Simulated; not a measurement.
**SrNi2As2: relaxation and properties**

This session takes SrNi2As2 and sets out to relax cell and atoms and compute bands, density of states and charges.

Computed with an electronic-structure code (DFT PBEsol, scalar-relativistic, plane waves, PAW, unless a step's input says otherwise).

### 1 The system as given

It takes space group I4/mmm (No. 139, tetragonal). Conventional cell: a = 4.148 Å, b = 4.148 Å, c = 10.231 Å, α = 90.00°, β = 90.00°, γ = 90.00°. Around Sr (site symmetry 4/mmm) lie 10 As at 3.25 to 3.71 Å and 8 Ni at 3.29 Å. Around Ni (site symmetry -4m2) lie 4 As at 2.37 Å. Around As (site symmetry 4mm) lie 4 Ni at 2.37 Å and 1 As at 2.81 Å and 4 Sr at 3.25 Å.

As a file:

```
Sr Ni As
1.0
    -2.07415    2.07415    5.11550
     2.07415   -2.07415    5.11550
     2.07415    2.07415   -5.11550
Sr Ni As
1 2 2
Direct
  0.00000 0.00000 0.00000
  0.75000 0.25000 0.50000
  0.25000 0.75000 0.50000
  0.36244 0.36244 0.00000
  0.63756 0.63756 0.00000
```

(A quick probe on a coarse mesh, which set the mesh and smearing, is not shown.)

### 3 Relaxing cell and atoms

Contents of input.yaml:

```yaml
crystal:
  lattice:
    - [-2.07415, 2.07415, 5.1155]
    - [2.07415, -2.07415, 5.1155]
    - [2.07415, 2.07415, -5.1155]
  atoms:
    - { symbol: Sr, position: [0.0, 0.0, 0.0] }
    - { symbol: Ni, position: [0.75, 0.25, 0.5] }
    - { symbol: Ni, position: [0.25, 0.75, 0.5] }
    - { symbol: As, position: [0.36244, 0.36244, 0.0] }
    - { symbol: As, position: [0.63756, 0.63756, 0.0] }
basis:
  ecutwfc: 420
kpoints:
  mp_grid: { grid: [12, 12, 12] }
hamiltonian:
  xc: pbesol
scf:
  occupations: { method: gaussian, width: 0.1 }
output:
  forces: true
  stress: true
  eigenvalues: true
relax:
  adjacent_minimum: "off"
  f_tol: 0.005
  max_steps: 80
  cell: { stress_tol: 0.05 }
```

Started as:

```bash
> dft run input.yaml --threads 2 --pin off --max-ram 5120MiB --backend cpu --events-out ev --progress --plain --runs-dir out
```

The session goes on with these runs: electronic structure at the relaxed geometry.

What does the calculation give? Wanted: relaxed cell; volume; formation energy; gap; states at the Fermi level; Bader charges.

As calculated:

| quantity | value |
| --- | --- |
| relaxed cell (conventional) | a = 4.112 Å, b = 4.112 Å, c = 10.126 Å, α = 90.00°, β = 90.00°, γ = 90.00° |
| space group (0.01 Å) | I4/mmm (No. 139) |
| volume | 17.12 Å³/atom |
| formation energy (elements from runs with the same settings, not shown) | -0.70 eV/atom |
| gap | none (metal) |
| states at the Fermi level | 2.47 per eV per cell |
| Bader charges | Sr +1.30, Ni -0.10, As -0.55 e |

The cell shrank by 2.7 % in volume on relaxing. Measured lattice constant a of SrNi2As2: 4.1483 Å (300 K; “Non-Fermi-liquid behaviors associated with a magnetic quantum-critical point in Sr(Co1-xNix)2As2 single crystals”, 2019, arxiv:1907.08238). This calculation gives 4.112 Å (-0.9 %). 2 values of this kind are on record (4.1374 to 4.1483 Å); this one was drawn at random, those with a stated uncertainty first. Against the measured lattice constant c of SrNi2As2, 10.231 Å (300 K; “Non-Fermi-liquid behaviors associated with a magnetic quantum-critical point in Sr(Co1-xNix)2As2 single crystals”, 2019, arxiv:1907.08238), the calculated 10.126 Å is off by -1.0 %. 2 values of this kind are on record (10.188 to 10.231 Å); this one was drawn at random, those with a stated uncertainty first. That is the cell relaxed with PBEsol, without thermal expansion or zero-point motion. It comes out metallic. Of the projected weight within 0.25 eV of the Fermi level, the largest part is Ni 3d (57 %) and As 4p (37 %). The projections leave out shells that the potentials don't hold, such as empty d states. Charge transfer between the atoms is strong (Bader charges up to 1.3 e). The final runs have no spin polarisation, so no magnetic state was tried and one may lie lower.

**Sources of the measured values.**

Q: What are the lattice constants?
A: Single-crystal x-ray diffraction gives a = 4.1374 ± 0.0008 Å and c = 10.188 ± 0.004 Å at 124 K for a plate-like crystal grown from Pb flux [1]. A crystal grown from Bi flux has a = 4.1483 ± 0.0011 Å and c = 10.231 ± 0.003 Å at room temperature [2].

Q: Why do the two cells differ?
A: The warmer cell is longer by 0.011 Å in a and 0.043 Å in c, differences of a size that thermal expansion can explain, though the different fluxes may contribute.

Q: Is it a superconductor?
A: Yes. Specific heat on Pb-flux crystals shows a bulk transition at 0.62 K, located by an equal-area construction; the midpoint of the resistive transition is at 0.66 K [1].

Q: What else does the specific heat give?
A: A fit between 0.7 and 3 K, above the transition, yields an electronic coefficient γ of 8.7 mJ/mol K², and its T³ lattice term corresponds to a Debye temperature of 244 K [1].

Q: What separates these values from a static calculation?
A: Thermal expansion and zero-point motion enlarge the measured cell, while electron–phonon coupling raises γ above its bare band value.

Sources

[1] "Superconductivity in SrNi2As2 Single Crystals" (2008, arXiv:0808.1694)
[2] "Non-Fermi-liquid behaviors associated with a magnetic quantum-critical point in Sr(Co{1-x}Ni{x})2As2 single crystals" (2019, arXiv:1907.08238)

“Non-Fermi-liquid behaviors associated with a magnetic quantum-critical point in Sr(Co1-xNix)2As2 single crystals”, 2019, arxiv:1907.08238 reports, for a bulk crystal of SrNi2As2 at 300 K: lattice constant a 4.1483 ± 0.0011 Å; lattice constant c 10.231 ± 0.003 Å.

Wall time of the runs with 5 atoms in the input: PBEsol single point (2 runs), 6.2 s to 2.5 min each; PBEsol cell relaxation, 2.5 min. They ran on 2 threads of AMD EPYC (Zen 3). Each time covers all that its run computed. The hosts were shared with other jobs. The program was a development build.
